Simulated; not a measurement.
# YIn: response to strain

YIn is deformed so: zz strain of -2 %. What stress and forces result, by LAPW, PAW and all-electron datasets made for the crystal?

Computed with an electronic-structure code (DFT PBEsol, scalar-relativistic, unless a step's input says otherwise).

### Step 1. Starting point

It takes space group Pm-3m (No. 221, cubic). Conventional cell: a = 3.810 Å, b = 3.810 Å, c = 3.810 Å, α = 90.00°, β = 90.00°, γ = 90.00°. Around Y (site symmetry m-3m) lie 8 In at 3.30 Å. Around In (site symmetry m-3m) lie 8 Y at 3.30 Å.

Structure file:

```cif
data_structure
_symmetry_space_group_name_H-M 'P 1'
_symmetry_Int_Tables_number 1
_cell_length_a 3.8100
_cell_length_b 3.8100
_cell_length_c 3.8100
_cell_angle_alpha 90.000
_cell_angle_beta 90.000
_cell_angle_gamma 90.000
_cell_volume 55.31
loop_
_atom_site_label
_atom_site_type_symbol
_atom_site_fract_x
_atom_site_fract_y
_atom_site_fract_z
_atom_site_occupancy
Y1 Y 0.50000 0.50000 0.50000 1
In1 In 0.00000 0.00000 0.00000 1
```

Atoms are numbered in the order of the input: Y1, In2.

### Step 2. After the deformation

Space group Pm-3m before, P4/mmm after.

### Step 3. Full-potential LAPW

input.yaml reads:

```yaml
crystal:
  lattice:
    - [3.81, 0.0, 0.0]
    - [0.0, 3.81, 0.0]
    - [0.0, 0.0, 3.7338]
  atoms:
    - { symbol: "Y", position: [0.5, 0.5, 0.5] }
    - { symbol: In, position: [0.0, 0.0, 0.0] }
kpoints:
  mp_grid: { grid: [10, 10, 10] }
  band_path:
    path:
      - [0.0, 0.0, 0.0]
      - [0.0, 0.5, 0.0]
      - [0.5, 0.5, 0.0]
      - [0.0, 0.0, 0.0]
      - [0.0, 0.0, 0.5]
      - [0.0, 0.5, 0.5]
      - [0.5, 0.5, 0.5]
      - [0.0, 0.0, 0.5]
      - [0.0, 0.5, 0.0]
    npoints: 5
scf:
  occupations: { method: fermi_dirac, width: 0.03 }
hamiltonian:
  xc: pbesol
  pseudopotentials: { kind: all_electron, lapw: { basis_error: 0.0005 } }
output:
  forces: true
  stress: true
  eigenvalues: true
```

Launch:

```console
$ dft run input.yaml --threads 1 --pin off --max-ram 3072MiB --backend cpu --events-out ev --progress --plain --runs-dir out
```

Standard output (excerpt; [...] marks lines left out):

```text
LAPW: plane waves up to 6.831 Å⁻¹, error target 5.0e-4 eV per atom; small_component_spin mean_spin; Y in spheres of 1.596 Å, 27 of its electrons in bands, Dirac shells []; In in spheres of 1.681 Å, 21 of its electrons in bands, Dirac shells []
[...]
Pseudopotentials: kind: all_electron
Pseudopotential: Y, LAPW, valence charge 27, Koelling and Harmon's equation, gaussian nucleus
Pseudopotential: In, LAPW, valence charge 21, Koelling and Harmon's equation, gaussian nucleus
Functional definition: PBEsol
[...]
Crystal: 2 atoms, lattice volume = 54.200 Å³
Basis set: ecut = 177.7971049351776 eV, 273 PW (Γ), exchange–correlation at level 2
Bands: 29, of which v1, the nominal top of the filled ones, is band 24 counted from 1 (23 counted from 0)
Symmetry: 16 space group operations
Space group: P4/mmm (ITA 123), of the structure as read, at distance tolerance 3.8e-5 Å
k-points: 126 of 1000
[...]
SCF iter   1: F=—  HF=-252040.495041 eV  |F-HF|=—  |Δ(HF+E_count)|=         —  Δρ=9.22e-3  dr2=6.72e-2  ethr=1.39e-4  ⟨swp⟩=3.0  Hψ=23076  notcnv=0
[...]
SCF iter  10: F=-252040.381554 eV  HF=-252040.381554 eV  |F-HF|=5.44e-9  |Δ(HF+E_count)|=   1.05e-8  Δρ=4.81e-6  dr2=2.05e-8  ethr=2.54e-10  ⟨swp⟩=2.0  Hψ=11244  notcnv=0
[...]
NSCF: frozen V_eff on 41 k-points
SCF converged after 10 iterations
Free energy (F): -252040.381554 eV
[...]
E sigma→0 (E₀):  -252040.380052 eV
Entropy (-TS):   -0.003003 eV (-1.502 meV/atom)
Fermi energy:    13.319827 eV
[...]
--- Forces (eV/Å), atoms counted from 1 ---
  atom   1  Y     -0.00000000     0.00000000     0.00000000
  atom   2  In    -0.00000000    -0.00000000     0.00000000
[...]
--- Stress (GPa, compression-positive) ---
       -3.693410       0.000000       0.000000
        0.000000      -3.693410       0.000000
        0.000000       0.000000      -3.270023
  P = ⅓ Tr σ = -3.5523 GPa (-35.523 kbar)
--- Band table (eV; the first three rows and the last of 126) ---
[...]
```

Run time: 45 s. Hardware: 1 thread of Arm Neoverse V1, shared host; peak memory 0.55 GiB.

This run gives: pressure -3.55 GPa; no gap.

### Step 4. PAW with frozen cores

input.yaml reads:

```yaml
crystal:
  lattice:
    - [3.81, 0.0, 0.0]
    - [0.0, 3.81, 0.0]
    - [0.0, 0.0, 3.7338]
  atoms:
    - { symbol: "Y", position: [0.5, 0.5, 0.5] }
    - { symbol: In, position: [0.0, 0.0, 0.0] }
kpoints:
  mp_grid: { grid: [10, 10, 10] }
scf:
  occupations: { method: fermi_dirac, width: 0.03 }
hamiltonian:
  xc: pbesol
  pseudopotentials: { kind: paw }
output:
  forces: true
  stress: true
  eigenvalues: true
  efg: { contact_densities: true }
```

Launch:

```console
$ dft run input.yaml --threads 1 --pin off --max-ram 3072MiB --backend cpu --events-out ev --progress --plain --runs-dir out
```

Standard output (excerpt; [...] marks lines left out):

```text
Y, In: output.efg is read without spin–orbit coupling, which moves field gradients at and beside such atoms by some per cent and up to a factor of two; PAW files take it under magnetization.noncollinear and magnetization.spin_orbit
[...]
Pseudopotentials: kind: paw
Pseudopotential: Y, paw, valence charge 11, recommended cutoff 420 eV (normal)
Pseudopotential: In, paw, valence charge 13, recommended cutoff 420 eV (normal)
[... 1 set-up line as earlier in the session ...]
[...]
Crystal: 2 atoms, lattice volume = 54.200 Å³
Basis set: ecut = 420 eV, 1037 PW (Γ), exchange–correlation on 54×54×50 points (8 copies of the dense FFT grid, shifted against one another)
Bands: 16, of which v1, the nominal top of the filled ones, is band 12 counted from 1 (11 counted from 0)
[... 2 set-up lines as earlier in the session ...]
k-points: 126 of 1000
[...]
  atom   1  Y     -0.00000000    -0.00000000     0.00000000
  atom   2  In     0.00000000     0.00000000     0.00000000
[...]
--- Stress (GPa, compression-positive) ---
       -3.699236       0.000000       0.000000
        0.000000      -3.699236       0.000000
        0.000000       0.000000      -3.276287
  P = ⅓ Tr σ = -3.5583 GPa (-35.583 kbar)
--- PAW observables at the nuclei: V_zz in 10²¹ V/m², potentials from the cell's mean, atoms counted from 1 ---
  atom   1  Y  V_zz =    -0.125177   η = 0.0000   by run symmetry: allowed
            electrostatic potential = -5716.510417 V   contact ρ = 443150.222521 e/Å³
  atom   2  In V_zz =    +0.312823   η = 0.0000   by run symmetry: allowed
            electrostatic potential = -7940.169506 V   contact ρ = 1131388.340914 e/Å³
--- Band table (eV; the first three rows and the last of 126) ---
  k-point 0: bands = ["-32.1143", "-12.0652", "-12.0652", "-12.0388", "-3.5406", "-3.5308", "-3.4576", "-3.4515", "-3.4515", "2.8505", "10.4993", "10.5115", "13.5798", "13.5798", "13.9586", "14.1209"]
[...]
```

Run time: 8.6 s. Hardware: 1 thread of Arm Neoverse V1, shared host; peak memory 0.43 GiB.

In short: pressure -3.56 GPa; no gap; Vzz Y1 -0.13 (η = 0.00), In2 0.31 (η = 0.00) (10²¹ V/m²).

### Step 5. Datasets made for this crystal

Edit input.yaml of step 4 so:

```diff
@@ -14,3 +14,3 @@
   xc: pbesol
-  pseudopotentials: { kind: paw }
+  pseudopotentials: { kind: all_electron, datasets: crystal }
 output:
```

Launch:

```console
$ dft run input.yaml --threads 1 --pin off --max-ram 3072MiB --backend cpu --events-out ev --progress --plain --runs-dir out
```

Standard output (excerpt; [...] marks lines left out):

```text
[...]
Y, In: output.efg is read without spin–orbit coupling, which moves field gradients at and beside such atoms by some per cent and up to a factor of two; PAW files take it under magnetization.noncollinear and magnetization.spin_orbit
[...]
[... 1 set-up line as earlier in the session ...]
Pseudopotential: Y, paw, valence charge 11, recommended cutoff 240 eV (normal), Koelling and Harmon's equation, gaussian nucleus
Pseudopotential: In, paw, valence charge 13, recommended cutoff 240 eV (normal), Koelling and Harmon's equation, gaussian nucleus
[... 1 set-up line as earlier in the session ...]
[...]
Crystal: 2 atoms, lattice volume = 54.200 Å³
Basis set: ecut = 240 eV, 461 PW (Γ), exchange–correlation on 40×40×40 points (8 copies of the dense FFT grid, shifted against one another)
Bands: 16, of which v1, the nominal top of the filled ones, is band 12 counted from 1 (11 counted from 0)
[...]
--- Forces (eV/Å), atoms counted from 1 ---
  atom   1  Y      0.00000000    -0.00000000     0.00000000
  atom   2  In    -0.00000000    -0.00000000     0.00000000
[...]
--- Stress (GPa, compression-positive) ---
       -3.693340       0.000000       0.000000
        0.000000      -3.693340       0.000000
        0.000000       0.000000      -3.270056
  P = ⅓ Tr σ = -3.5522 GPa (-35.522 kbar)
--- PAW observables at the nuclei: V_zz in 10²¹ V/m², potentials from the cell's mean, atoms counted from 1 ---
  atom   1  Y  V_zz =    -0.126719   η = 0.0000   by run symmetry: allowed
            electrostatic potential = -5714.610508 V   contact ρ = 443215.023620 e/Å³
  atom   2  In V_zz =    +0.312865   η = 0.0000   by run symmetry: allowed
            electrostatic potential = -7938.289469 V   contact ρ = 1131318.326085 e/Å³
--- Band table (eV; the first three rows and the last of 126) ---
  k-point 0: bands = ["-29.6404", "-9.5900", "-9.5900", "-9.5637", "-1.0607", "-1.0510", "-0.9771", "-0.9709", "-0.9709", "5.3243", "12.9737", "12.9858", "16.0542", "16.0542"]
[...]
```

Wall time 14 s (1 thread of Arm Neoverse V1, shared host); peak memory 0.52 GiB.

Result: pressure -3.55 GPa; no gap; Vzz Y1 -0.13 (η = 0.00), In2 0.31 (η = 0.00) (10²¹ V/m²).

### Step 6. Stress and forces compared

Stress (GPa, compression positive):

| method | xx | yy | zz | yz | xz | xy |
| --- | --- | --- | --- | --- | --- | --- |
| LAPW | -3.69 | -3.69 | -3.27 | 0.00 | 0.00 | 0.00 |
| PAW | -3.70 | -3.70 | -3.28 | 0.00 | 0.00 | 0.00 |
| crystal datasets | -3.69 | -3.69 | -3.27 | 0.00 | 0.00 | 0.00 |

| method | pressure (GPa) | Vzz Y1 (10²¹ V/m²) | Vzz In2 (10²¹ V/m²) | SCF cycles, all passes |
| --- | --- | --- | --- | --- |
| LAPW | -3.55 | – | – | 10 |
| PAW | -3.56 | -0.13 | 0.31 | 6 |
| crystal datasets | -3.55 | -0.13 | 0.31 | 8 |

### Step 7. Results

| quantity | value |
| --- | --- |
| pressure | LAPW -3.55, PAW -3.56, crystal datasets -3.55 GPa |
| largest shear or deviatoric stress (LAPW) | 0.28 GPa |

**Reading.** The largest part of the stress beyond the pressure is 0.28 GPa in size, in the zz component; the atoms are carried along and not relaxed. No run of the undeformed cell stands beside it, so the pressure holds what the given cell had before the change. PAW: stress within 0.01 GPa of LAPW. Crystal datasets: stress within 0.01 GPa of LAPW.
